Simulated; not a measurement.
# AgF3H6NPSi2: single points with varied inputs

Aim: run AgF3H6NPSi2 under a spread of inputs, and see what each costs and gives.

Computed with an electronic-structure code, Gaussian basis. Level: the settings change from run to run.

## (1) The molecule

The structure was relaxed beforehand with PBE0-D4 in a triple-zeta def2 set. Ag takes a core potential in def2 sets; no spin-orbit term is included.

SMILES `F[P+](F)(F)[Ag-][N]([SiH3])[SiH3]`, 14 atoms, charge 0, spin multiplicity 1.

Atoms are counted from 1 here; the program's logs count them from 0.

Bond lengths: F1–P2 1.547 Å, P2–F3 1.547 Å, P2–F4 1.546 Å, P2–Ag5 2.261 Å, Ag5–N6 2.025 Å, N6–Si7 1.708 Å, N6–Si8 1.709 Å, Si7–H9 1.494 Å, Si7–H10 1.495 Å, Si7–H11 1.495 Å, Si8–H12 1.494 Å, Si8–H13 1.495 Å, Si8–H14 1.495 Å. Angles: F1–P2–F3 99.5°, F1–P2–F4 99.8°, F1–P2–Ag5 118.3°, F3–P2–F4 99.8°, F3–P2–Ag5 118.2°, F4–P2–Ag5 117.6°, P2–Ag5–N6 179.8°, Ag5–N6–Si7 117.6°, Ag5–N6–Si8 117.4°, Si7–N6–Si8 124.9°, N6–Si7–H9 110.0°, N6–Si7–H10 112.7°, N6–Si7–H11 113.1°, H9–Si7–H10 107.3°, H9–Si7–H11 106.9°, H10–Si7–H11 106.5°, N6–Si8–H12 109.9°, N6–Si8–H13 113.2° and more.

## (2) PBEsol/ANO-RCC-VTZP

This run has charge +1, multiplicity 2, a grid of angular degree 23.

Input file in.yaml:

```yaml
crystal:
  periodic: [false, false, false]
  atoms:
    - {symbol: F, position_ang: [-4.032371, 0.985612, 1.020466]}
    - {symbol: P, position_ang: [-2.620228, 1.528482, 1.341777]}
    - {symbol: F, position_ang: [-2.715860, 1.591175, 2.884107]}
    - {symbol: F, position_ang: [-2.828905, 3.022505, 1.003172]}
    - {symbol: Ag, position_ang: [-0.836279, 0.486420, 0.422855]}
    - {symbol: N, position_ang: [0.757830, -0.449689, -0.402899]}
    - {symbol: Si, position_ang: [1.758742, 0.461154, -1.445705]}
    - {symbol: Si, position_ang: [1.018443, -2.083585, 0.023135]}
    - {symbol: H, position_ang: [1.182837, 1.825759, -1.643097]}
    - {symbol: H, position_ang: [1.900863, -0.160785, -2.797305]}
    - {symbol: H, position_ang: [3.144736, 0.645842, -0.916794]}
    - {symbol: H, position_ang: [-0.097255, -2.568026, 0.891358]}
    - {symbol: H, position_ang: [2.286869, -2.297728, 0.784651]}
    - {symbol: H, position_ang: [1.080576, -2.987136, -1.165732]}
basis:
  gaussian: {orbitals: ANO-RCC-VTZP, final_grid: {core_spheres: 8, valence_spheres: 7, degree: 23}}
total_charge: 1
magnetization: {spin_polarized: true, initial_magnetization: 1}
hamiltonian: {xc: {name: PBEsol}}
output: {forces: true}
```

On the command line:

```bash
$ dft run in.yaml --threads 4 --pin off --events-out ev --progress --plain --max-ram 66560MiB --backend cuda --devices 0, --max-vram 37GiB
```

Standard output, cut to the lines that bear on the results:

```text
Functional definition: PBEsol
  name "PBEsol"
  cite "Perdew et al., Phys. Rev. Lett. 100, 136406 (2008) doi:10.1103/PhysRevLett.100.136406"
  cite "Perdew, Burke & Ernzerhof, Phys. Rev. Lett. 77, 3865 (1996) doi:10.1103/PhysRevLett.77.3865"
  parent pbesol
[...]
2855 factors; their error is unknown
[...]
mean field -179307.79175945 eV, -6589.4398079732 hartree, gradient 2.1e-5 eV, S^2 0.753663; 6 other end points of the search recorded, 0 dependent functions left out
[...]
reference -179307.79185841 eV, -6589.4398116098 hartree; 65, 64 occupied and 309, 310 virtual orbitals, 2855 factors
Total energy: -179307.79185841 eV, -6589.4398116098 hartree
Relativity: scalar
Atom 0 at    -4.032371     0.985612     1.020466 Å, force    -0.072159    -0.320230    -0.262012 eV/Å
Atom 1 at    -2.620228     1.528482     1.341777 Å, force    -0.714262     0.404759     0.375935 eV/Å
Atom 2 at    -2.715860     1.591175     2.884107 Å, force     0.290947    -0.149783     0.263333 eV/Å
Atom 3 at    -2.828905     3.022505     1.003172 Å, force     0.226713     0.239171    -0.237718 eV/Å
Atom 4 at    -0.836279     0.486420     0.422855 Å, force    -0.134582     0.053593     0.057178 eV/Å
Atom 5 at     0.757830    -0.449689    -0.402899 Å, force    -0.106756     0.143413     0.187345 eV/Å
Atom 6 at     1.758742     0.461154    -1.445705 Å, force     0.550941     1.570164    -1.177384 eV/Å
Atom 7 at     1.018443    -2.083585     0.023135 Å, force    -0.440636    -1.830246     0.783588 eV/Å
Atom 8 at     1.182837     1.825759    -1.643097 Å, force    -0.099045    -0.041011     0.106910 eV/Å
Atom 9 at     1.900863    -0.160785    -2.797305 Å, force    -0.044650    -0.373569    -0.049298 eV/Å
Atom 10 at     3.144736     0.645842    -0.916794 Å, force     0.166444    -0.243944     0.294951 eV/Å
Atom 11 at    -0.097255    -2.568026     0.891358 Å, force    -0.042766     0.143505    -0.000892 eV/Å
Atom 12 at     2.286869    -2.297728     0.784651 Å, force     0.316956     0.272616    -0.001242 eV/Å
Atom 13 at     1.080576    -2.987136    -1.165732 Å, force     0.102855     0.131564    -0.340695 eV/Å
Dipole moment:     0.744806    -0.421882    -0.358077 e Å
```

Run time: 14 s. Hardware: 1 × H100 (card shared with other runs) with 4 threads of AMD EPYC 7R13, shared host; peak host memory 1.2 GiB.

Largest force 2.039 eV/Å, ⟨S²⟩ 0.754.

## (3) B97/ANO-RCC-VTZP

Options: unrestricted orbitals.

Edit in.yaml of step 2 so:

```diff
@@ -18,6 +18,5 @@
 basis:
-  gaussian: {orbitals: ANO-RCC-VTZP, final_grid: {core_spheres: 8, valence_spheres: 7, degree: 23}}
-total_charge: 1
-magnetization: {spin_polarized: true, initial_magnetization: 1}
-hamiltonian: {xc: {name: PBEsol}}
+  gaussian: {orbitals: ANO-RCC-VTZP}
+magnetization: {spin_polarized: true, initial_magnetization: 0}
+hamiltonian: {xc: {name: B97}}
 output: {forces: true}
```

Launched as before.

Standard output, cut to the lines that bear on the results:

```text
Functional definition: B97
  name "B97"
  cite "Becke, J. Chem. Phys. 107, 8554 (1997) doi:10.1063/1.475007"
[...]
      + integral(e_c_pw_opposite_spin*poly(b97_u_opposite, cos0, cos1, cos2))
3039 factors; their error is unknown
[...]
mean field -179484.70346984 eV, -6595.9411934150 hartree, gradient 1.6e-5 eV, S^2 0.000000; 0 other end points of the search recorded, 0 dependent functions left out
[...]
reference -179484.70353282 eV, -6595.9411957296 hartree; 65, 65 occupied and 309, 309 virtual orbitals, 3039 factors
Total energy: -179484.70353282 eV, -6595.9411957296 hartree
Relativity: scalar
Atom 0 at    -4.032371     0.985612     1.020466 Å, force    -0.526721    -0.196355    -0.113564 eV/Å
Atom 1 at    -2.620228     1.528482     1.341777 Å, force     0.394864    -0.231101    -0.205615 eV/Å
[...]
Atom 4 at    -0.836279     0.486420     0.422855 Å, force     0.006639    -0.003298    -0.001838 eV/Å
Atom 5 at     0.757830    -0.449689    -0.402899 Å, force    -0.032843     0.017000     0.012239 eV/Å
Atom 6 at     1.758742     0.461154    -1.445705 Å, force     0.221947     0.197320    -0.233236 eV/Å
Atom 7 at     1.018443    -2.083585     0.023135 Å, force     0.056341    -0.359960     0.090688 eV/Å
Atom 8 at     1.182837     1.825759    -1.643097 Å, force     0.016325    -0.024942    -0.000700 eV/Å
Atom 9 at     1.900863    -0.160785    -2.797305 Å, force    -0.001058     0.011867     0.019099 eV/Å
Atom 10 at     3.144736     0.645842    -0.916794 Å, force    -0.019049    -0.000921    -0.008631 eV/Å
Atom 11 at    -0.097255    -2.568026     0.891358 Å, force     0.026158     0.001158    -0.017272 eV/Å
Atom 12 at     2.286869    -2.297728     0.784651 Å, force    -0.017744     0.001339    -0.009801 eV/Å
Atom 13 at     1.080576    -2.987136    -1.165732 Å, force    -0.001266     0.010956     0.018902 eV/Å
Dipole moment:    -0.850297     0.494979     0.432794 e Å
```

Run time: 13 s. Hardware: 1 × H100 (card shared with other runs) with 4 threads of AMD EPYC 7R13, shared host; peak host memory 1.8 GiB.

Largest force 0.573 eV/Å, dipole 5.16 D, ⟨S²⟩ 0.000.

## (4) revPBE0/ANO-RCC-VTZP

Options: atoms shaken by 0.15 Å, a grid of angular degree 23, finite nuclei.

Input file in.yaml:

```yaml
crystal:
  periodic: [false, false, false]
  atoms:
    - {symbol: F, position_ang: [-4.120472, 0.784689, 0.899199]}
    - {symbol: P, position_ang: [-2.473678, 1.550080, 1.579070]}
    - {symbol: F, position_ang: [-2.804536, 1.569804, 2.829409]}
    - {symbol: F, position_ang: [-2.936675, 3.212520, 0.774367]}
    - {symbol: Ag, position_ang: [-1.196153, 0.385526, 0.126592]}
    - {symbol: N, position_ang: [1.106380, -0.323566, -0.387949]}
    - {symbol: Si, position_ang: [1.742054, 0.570620, -1.154488]}
    - {symbol: Si, position_ang: [1.144186, -2.359274, 0.123527]}
    - {symbol: H, position_ang: [0.909725, 1.408401, -1.626559]}
    - {symbol: H, position_ang: [1.782941, -0.143167, -3.029687]}
    - {symbol: H, position_ang: [3.231485, 0.329866, -0.744839]}
    - {symbol: H, position_ang: [0.161454, -2.469316, 0.971567]}
    - {symbol: H, position_ang: [2.306253, -2.376482, 0.802804]}
    - {symbol: H, position_ang: [1.013558, -2.931252, -1.108486]}
basis:
  gaussian: {orbitals: ANO-RCC-VTZP, final_grid: {core_spheres: 8, valence_spheres: 7, degree: 23}, nuclear_model: gaussian}
hamiltonian: {xc: {name: revPBE0}}
output: {forces: true}
```

Same command.

Standard output, cut to the lines that bear on the results:

```text
Functional definition: revPBE0
  name "revPBE0"
  cite "Zhang & Yang, Phys. Rev. Lett. 80, 890 (1998) doi:10.1103/PhysRevLett.80.890"
  cite "Adamo & Barone, J. Chem. Phys. 110, 6158 (1999) doi:10.1063/1.478522"
  cite "Perdew, Burke & Ernzerhof, Phys. Rev. Lett. 77, 3865 (1996) doi:10.1103/PhysRevLett.77.3865"
[...]
3099 factors; their error is unknown
[...]
mean field -179463.84506287 eV, -6595.1746610971 hartree, gradient 4.3e-6 eV, S^2 0.000000; 3 other end points of the search recorded, 0 dependent functions left out
[...]
reference -179463.84516796 eV, -6595.1746649591 hartree; 65, 65 occupied and 309, 309 virtual orbitals, 3099 factors
Total energy: -179463.84516796 eV, -6595.1746649591 hartree
Relativity: scalar
Atom 0 at    -4.120472     0.784689     0.899199 Å, force     3.772977     1.551374     1.694646 eV/Å
[...]
Atom 4 at    -1.196153     0.385526     0.126592 Å, force     2.637474    -0.860610    -0.617875 eV/Å
Atom 5 at     1.106380    -0.323566    -0.387949 Å, force   -15.864521   -21.458719    17.812307 eV/Å
Atom 6 at     1.742054     0.570620    -1.154488 Å, force    16.706103    10.211905   -15.814582 eV/Å
Atom 7 at     1.144186    -2.359274     0.123527 Å, force     1.290676     6.835238    -3.128691 eV/Å
Atom 8 at     0.909725     1.408401    -1.626559 Å, force    -3.077062     5.670293    -1.909631 eV/Å
Atom 9 at     1.782941    -0.143167    -3.029687 Å, force     0.380989     0.848486     1.716773 eV/Å
Atom 10 at     3.231485     0.329866    -0.744839 Å, force    -0.212970     1.484100    -0.637241 eV/Å
Atom 11 at     0.161454    -2.469316     0.971567 Å, force    -3.891875    -0.834849     3.026387 eV/Å
Atom 12 at     2.306253    -2.376482     0.802804 Å, force     3.044257    -0.693903     1.483202 eV/Å
Atom 13 at     1.013558    -2.931252    -1.108486 Å, force    -0.190650    -1.604179    -2.236108 eV/Å
Dipole moment:    -0.849010    -0.222030     1.775966 e Å
```

Run time: 14 s. Hardware: 1 × H100 (card shared with other runs) with 4 threads of AMD EPYC 7R13, shared host; peak host memory 1.6 GiB.

Largest force 32.085 eV/Å, dipole 9.51 D.

## (5) rPW86-PBE/def2-mTZVP

Options: atoms shaken by 0.15 Å, D4 dispersion, high accuracy.

Input file in.yaml:

```yaml
crystal:
  periodic: [false, false, false]
  atoms:
    - {symbol: F, position_ang: [-4.050942, 1.005647, 1.170610]}
    - {symbol: P, position_ang: [-2.548273, 1.607680, 1.522181]}
    - {symbol: F, position_ang: [-2.751787, 1.441737, 2.961015]}
    - {symbol: F, position_ang: [-2.725872, 2.824756, 0.930721]}
    - {symbol: Ag, position_ang: [-0.978193, 0.435540, 0.686467]}
    - {symbol: N, position_ang: [0.870057, -0.612936, -0.315556]}
    - {symbol: Si, position_ang: [1.556924, 0.214170, -1.353059]}
    - {symbol: Si, position_ang: [1.291956, -2.321276, -0.067459]}
    - {symbol: H, position_ang: [1.025096, 2.154290, -1.903267]}
    - {symbol: H, position_ang: [1.973786, -0.301260, -2.616342]}
    - {symbol: H, position_ang: [2.797873, 0.791990, -0.781016]}
    - {symbol: H, position_ang: [-0.245373, -2.179258, 0.551675]}
    - {symbol: H, position_ang: [2.083292, -2.446891, 0.949700]}
    - {symbol: H, position_ang: [0.814782, -2.816990, -1.001578]}
basis:
  gaussian: {orbitals: def2-mTZVP}
hamiltonian: {xc: {name: rPW86-PBE}, dispersion: d4}
accuracy: high
output: {forces: true}
```

On the command line:

```bash
$ dft run in.yaml --threads 4 --pin off --events-out ev --progress --plain --max-ram 66560MiB --backend cpu
```

Standard output, cut to the lines that bear on the results:

```text
Functional definition: rPW86-PBE
  name "rPW86-PBE"
  cite "Murray, Lee & Langreth, J. Chem. Theory Comput. 5, 2754 (2009) doi:10.1021/ct900365q"
  cite "Perdew, Burke & Ernzerhof, Phys. Rev. Lett. 77, 3865 (1996) doi:10.1103/PhysRevLett.77.3865"
  parent pbe
[...]
4033 factors; integrals over basis functions are off by at most 5.6e-8 eV
[...]
mean field -38826.97600233 eV, -1426.8650502159 hartree, gradient 3.5e-8 eV, S^2 0.000000; 0 other end points of the search recorded, 0 dependent functions left out
[...]
reference -38826.97602212 eV, -1426.8650509432 hartree; 51, 51 occupied and 142, 142 virtual orbitals, 4033 factors
Total energy: -38827.51782812 eV, -1426.8849619465 hartree
Atom 0 at    -4.050942     1.005647     1.170610 Å, force     0.385412     0.120402    -0.208432 eV/Å
Atom 1 at    -2.548273     1.607680     1.522181 Å, force     0.069689   -13.438311    -0.439543 eV/Å
[...]
Atom 4 at    -0.978193     0.435540     0.686467 Å, force     3.691949    -2.245147    -1.720713 eV/Å
Atom 5 at     0.870057    -0.612936    -0.315556 Å, force    -5.170485    -3.773537     6.197606 eV/Å
Atom 6 at     1.556924     0.214170    -1.353059 Å, force     4.792675     9.242358    -5.859207 eV/Å
Atom 7 at     1.291956    -2.321276    -0.067459 Å, force    -3.424887     8.066703     7.511534 eV/Å
Atom 8 at     1.025096     2.154290    -1.903267 Å, force    -0.002512    -2.342722     0.635076 eV/Å
Atom 9 at     1.973786    -0.301260    -2.616342 Å, force     0.081254    -0.807581    -1.446529 eV/Å
Atom 10 at     2.797873     0.791990    -0.781016 Å, force     0.743483     0.193267    -0.024071 eV/Å
Atom 11 at    -0.245373    -2.179258     0.551675 Å, force     1.125377    -1.833413     0.535170 eV/Å
Atom 12 at     2.083292    -2.446891     0.949700 Å, force     3.745276    -1.336942     3.459907 eV/Å
Atom 13 at     0.814782    -2.816990    -1.001578 Å, force    -3.427872    -6.514387   -10.241054 eV/Å
Dipole moment:    -0.717170     0.004356     0.881466 e Å
```

Run time: 21 s. Hardware: 4 threads of AMD EPYC 7R13, shared host; peak memory 1.2 GiB.

Largest force 14.840 eV/Å, dipole 5.46 D.

## (6) PBE0-DH/def2-mTZVPP

Options: finite nuclei, a point charge of -1.00 e beside it, relativity set to scalar, high accuracy.

Input file in.yaml:

```yaml
crystal:
  periodic: [false, false, false]
  atoms:
    - {symbol: F, position_ang: [-4.032371, 0.985612, 1.020466]}
    - {symbol: P, position_ang: [-2.620228, 1.528482, 1.341777]}
    - {symbol: F, position_ang: [-2.715860, 1.591175, 2.884107]}
    - {symbol: F, position_ang: [-2.828905, 3.022505, 1.003172]}
    - {symbol: Ag, position_ang: [-0.836279, 0.486420, 0.422855]}
    - {symbol: N, position_ang: [0.757830, -0.449689, -0.402899]}
    - {symbol: Si, position_ang: [1.758742, 0.461154, -1.445705]}
    - {symbol: Si, position_ang: [1.018443, -2.083585, 0.023135]}
    - {symbol: H, position_ang: [1.182837, 1.825759, -1.643097]}
    - {symbol: H, position_ang: [1.900863, -0.160785, -2.797305]}
    - {symbol: H, position_ang: [3.144736, 0.645842, -0.916794]}
    - {symbol: H, position_ang: [-0.097255, -2.568026, 0.891358]}
    - {symbol: H, position_ang: [2.286869, -2.297728, 0.784651]}
    - {symbol: H, position_ang: [1.080576, -2.987136, -1.165732]}
basis:
  gaussian: {orbitals: def2-mTZVPP, nuclear_model: gaussian, point_charges: [{charge: -1.00, position_ang: [7.948, -0.771, -0.968]}]}
hamiltonian: {xc: {name: PBE0-DH}, pseudopotentials: {relativity: scalar}}
accuracy: high
```

The command is unchanged.

Standard output, cut to the lines that bear on the results:

```text
Functional definition: PBE0-DH
  name "PBE0-DH"
  cite "Brémond & Adamo, J. Chem. Phys. 135, 024106 (2011) doi:10.1063/1.3604569"
  cite "Perdew, Burke & Ernzerhof, Phys. Rev. Lett. 77, 3865 (1996) doi:10.1103/PhysRevLett.77.3865"
[...]
4915 factors; integrals over basis functions are off by at most 1.2e-7 eV
[...]
mean field -38816.70805741 eV, -1426.4877102001 hartree, gradient 9.1e-9 eV, S^2 0.000000; 0 other end points of the search recorded, 0 dependent functions left out
19 core orbitals not correlated, not the lowest: weight in the atoms' cores, before any rotation towards them, 1.000 or more for the frozen orbitals, at most 0.000 for the correlated occupied ones
reference -38816.70806060 eV, -1426.4877103172 hartree; 32, 32 occupied and 189, 189 virtual orbitals, 4915 factors
second order -47.46332409 eV of doubles, -0.00000000 eV of singles
Total energy: -38822.64097611 eV, -1426.7057409408 hartree
Relativity: scalar
```

Wall time 26 s (4 threads of AMD EPYC 7R13, shared host); peak memory 2 GiB.

## (7) RPBE/ANO-RCC-VTZP

Options: charge +1, multiplicity 2, atoms shaken by 0.15 Å, high accuracy, the search for lower states set to light.

Input file in.yaml:

```yaml
crystal:
  periodic: [false, false, false]
  atoms:
    - {symbol: F, position_ang: [-4.101400, 1.122233, 1.060280]}
    - {symbol: P, position_ang: [-2.526769, 1.512403, 1.329712]}
    - {symbol: F, position_ang: [-2.561565, 1.591801, 2.838392]}
    - {symbol: F, position_ang: [-2.754489, 3.248451, 0.826827]}
    - {symbol: Ag, position_ang: [-0.716147, 0.507701, 0.462354]}
    - {symbol: N, position_ang: [0.685101, -0.464958, -0.497888]}
    - {symbol: Si, position_ang: [1.785513, 0.435051, -1.330879]}
    - {symbol: Si, position_ang: [1.130429, -1.994811, -0.265010]}
    - {symbol: H, position_ang: [1.153998, 1.761419, -1.926066]}
    - {symbol: H, position_ang: [2.062698, 0.073806, -2.824059]}
    - {symbol: H, position_ang: [3.181945, 0.647244, -1.038364]}
    - {symbol: H, position_ang: [-0.069438, -2.544155, 0.741969]}
    - {symbol: H, position_ang: [2.281183, -2.463612, 0.707192]}
    - {symbol: H, position_ang: [1.036251, -3.073089, -1.201242]}
basis:
  gaussian: {orbitals: ANO-RCC-VTZP}
total_charge: 1
magnetization: {spin_polarized: true, initial_magnetization: 1}
hamiltonian: {xc: {name: RPBE}}
accuracy: high
scf: {lower_state_search: light}
output: {forces: true}
```

On the command line:

```bash
$ dft run in.yaml --threads 4 --pin off --events-out ev --progress --plain --max-ram 66560MiB --backend cuda --devices 0, --max-vram 37GiB
```

Standard output, cut to the lines that bear on the results:

```text
Functional definition: RPBE
  name "RPBE"
  cite "Hammer, Hansen & Nørskov, Phys. Rev. B 59, 7413 (1999) doi:10.1103/PhysRevB.59.7413"
  cite "Perdew, Burke & Ernzerhof, Phys. Rev. Lett. 77, 3865 (1996) doi:10.1103/PhysRevLett.77.3865"
[...]
7180 factors; integrals over basis functions are off by at most 5.0e-9 eV
[...]
mean field -179478.35582234 eV, -6595.7079216719 hartree, gradient 3.3e-8 eV, S^2 0.753637; 6 other end points of the search recorded, 0 dependent functions left out
[...]
reference -179478.35583252 eV, -6595.7079220463 hartree; 65, 64 occupied and 309, 310 virtual orbitals, 7180 factors
Total energy: -179478.35583252 eV, -6595.7079220463 hartree
Relativity: scalar
Atom 0 at    -4.101400     1.122233     1.060280 Å, force     2.276811    -0.002364     0.071218 eV/Å
Atom 1 at    -2.526769     1.512403     1.329712 Å, force    -4.216464     4.319220    -2.712418 eV/Å
[...]
Atom 4 at    -0.716147     0.507701     0.462354 Å, force    -0.921846     0.208513     0.255279 eV/Å
Atom 5 at     0.685101    -0.464958    -0.497888 Å, force     0.021724     1.318589    -1.362984 eV/Å
Atom 6 at     1.785513     0.435051    -1.330879 Å, force     0.690508     4.114949    -3.506581 eV/Å
Atom 7 at     1.130429    -1.994811    -0.265010 Å, force     0.089526    -5.693428     5.193070 eV/Å
Atom 8 at     1.153998     1.761419    -1.926066 Å, force     0.300749    -0.604131     0.921321 eV/Å
Atom 9 at     2.062698     0.073806    -2.824059 Å, force    -0.375864    -0.665014     0.177896 eV/Å
Atom 10 at     3.181945     0.647244    -1.038364 Å, force     0.917597    -0.147770     0.939349 eV/Å
Atom 11 at    -0.069438    -2.544155     0.741969 Å, force     0.654572     0.376032    -0.762162 eV/Å
Atom 12 at     2.281183    -2.463612     0.707192 Å, force    -0.258597     0.994578    -1.020272 eV/Å
Atom 13 at     1.036251    -3.073089    -1.201242 Å, force    -0.300612    -0.524009    -1.504403 eV/Å
Dipole moment:     0.898342    -0.560879    -0.327698 e Å
```

It took 2.1 min on 1 × H100 (card shared with other runs) with 4 threads of AMD EPYC 7R13, shared host; peak host memory 2.6 GiB.

Largest force 7.707 eV/Å, ⟨S²⟩ 0.754.

(Part 1 of 2 ends here.)
